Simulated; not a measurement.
# Ge2H (sextet): trial inputs and their diagnosis

3 inputs are run for Ge2H (sextet) as typed; the log has to tell whether the result can be used and what must change.

Computed with an electronic-structure code, Gaussian basis. Level: the settings change from run to run.

23 further runs of the same task are left out: 10 that didn't finish, 13 set aside as unsound or not needed.

### Step 1. The system

The geometry is a PBE0/def2-TZVP stationary point (not a proven minimum) of the parent state, kept for this charge and spin. No spin-orbit coupling is included. 

3 atoms, charge 0, spin multiplicity 6.

Atoms are counted from 1 here; the program's logs count them from 0.

Bond lengths: Ge1–Ge2 2.463 Å, Ge1–H3 1.593 Å. Angles: Ge2–Ge1–H3 107.0°.

### Step 2. Input 1

in.yaml

```yaml
crystal:
  periodic: [false, false, false]
  atoms:
    - {symbol: Ge, position_ang: [0.000000, -0.042268, 1.219169]}
    - {symbol: Ge, position_ang: [0.000000, 0.021899, -1.243104]}
    - {symbol: H, position_ang: [0.000000, 1.467966, 1.724950]}
basis:
  gaussian: {orbitals: cc-pVDZ}
magnetization: {spin_polarized: false, initial_magnetization: 5}
correlation: {method: sc_nevpt2, electrons: outside_noble_gas, active_space: {window: {electrons: 7, orbitals: 7}, states: [{multiplicity: 6, weights: [1, 1]}], root: 5}}
accuracy: high
```

Run with:

```console
dft run in.yaml --threads 1 --pin off --events-out ev --progress --plain --max-ram 2393MiB
```

The log of the run:

```text
Error: the active space averages no state 5, counted from zero
```

Run time: 0.03 s. Hardware: 1 thread of Arm Neoverse V2, shared host.

**Diagnosis.** The run was refused. The root asked for lies beyond the states averaged. Cure: average more states or name a lower root.

### Step 3. Input 2

in.yaml

```yaml
crystal:
  periodic: [false, false, false]
  atoms:
    - {symbol: Ge, position_ang: [0.000000, -0.042268, 1.219169]}
    - {symbol: Ge, position_ang: [0.000000, 0.021899, -1.243104]}
    - {symbol: H, position_ang: [0.000000, 1.467966, 1.724950]}
basis:
  gaussian: {orbitals: STO-3G}
magnetization: {spin_polarized: false, initial_magnetization: 5}
correlation: {method: fic_mrcisd_q, electrons: valence, active_space: {window: {electrons: 7, orbitals: 7}, states: [{multiplicity: 7, weights: [1, 1, 1, 1, 1, 1, 1, 1, 1, 1, 1, 1, 1, 1, 1, 1, 1, 1, 1, 1, 1, 1, 1, 1, 1, 1, 1, 1, 1, 1]}]}}
scf: {lower_state_search: full}
```

Launched as before.

The log of the run:

```text
Functional definition: HF
  name "HF"
  cite "Fock, Z. Phys. 61, 126 (1930) doi:10.1007/BF01340294"
  parent pbe
  exchange = exact_x
  correlation = 0
449 factors; integrals over basis functions are off by at most 3.5e-8 eV
mean field evaluation 1: about -111671.1623 eV, gradient 6.3e0 eV
mean field evaluation 2: about -111671.1727 eV, gradient 6.3e0 eV
mean field evaluation 4: about -111672.3401 eV, gradient 1.7e0 eV
mean field evaluation 8: about -111672.4549 eV, gradient 1.2e-4 eV
mean field evaluation 16: about -111639.0667 eV, gradient 6.6e1 eV
mean field evaluation 32: about -111638.5561 eV, gradient 3.9e1 eV
mean field evaluation 64: about -111672.4547 eV, gradient 2.0e-2 eV
mean field -111672.45473829 eV, -4103.8870173237 hartree, gradient 2.4e-6 eV, S^2 8.750000; 5 other end points of the search recorded, 0 dependent functions left out
reference -111672.45473829 eV, -4103.8870173237 hartree; 35, 30 occupied and 2, 7 virtual orbitals, 449 factors
Error: 7 electrons in 7 orbitals have no state of multiplicity 7
```

Wall time 0.87 s (1 thread of Arm Neoverse V2, shared host).

What is wrong: The run stopped with an error. The list of states asked for (weights, spin or count) can't be met. To mend it, mend what the message names.

### Step 4. Input 3

in.yaml

```yaml
crystal:
  periodic: [false, false, false]
  atoms:
    - {symbol: Ge, position_ang: [0.000000, -0.042268, 1.219169]}
    - {symbol: Ge, position_ang: [0.000000, 0.021899, -1.243104]}
    - {symbol: H, position_ang: [0.000000, 1.467966, 1.724950]}
basis:
  gaussian: {orbitals: 6-31G}
magnetization: {spin_polarized: false, initial_magnetization: 5}
correlation: {method: sc_nevpt2, electrons: outside_noble_gas}
scf: {lower_state_search: off}
output: {forces: true}
```

Launched as before.

The log of the run:

```text
Error: this correlation method needs an active space: name one as the reference
```

Wall time 0.03 s (1 thread of Arm Neoverse V2, shared host).

**Diagnosis.** The run was refused. This method needs an active space and has none. Cure: add an active_space block.

### Step 5. How the runs ended

```
input                 level                ended                                                               cause    time
    1   NEVPT2(7,7)/cc-pVDZ              refused                  the root asked for lies beyond the states averaged  0.03 s
    2  MRCISD+Q(7,7)/STO-3G  stopped by an error  the list of states asked for (weights, spin or count) can't be met  0.87 s
    3     'sc_nevpt2'/6-31G              refused                      this method needs an active space and has none  0.03 s
```

2 refused, 1 stopped by an error.
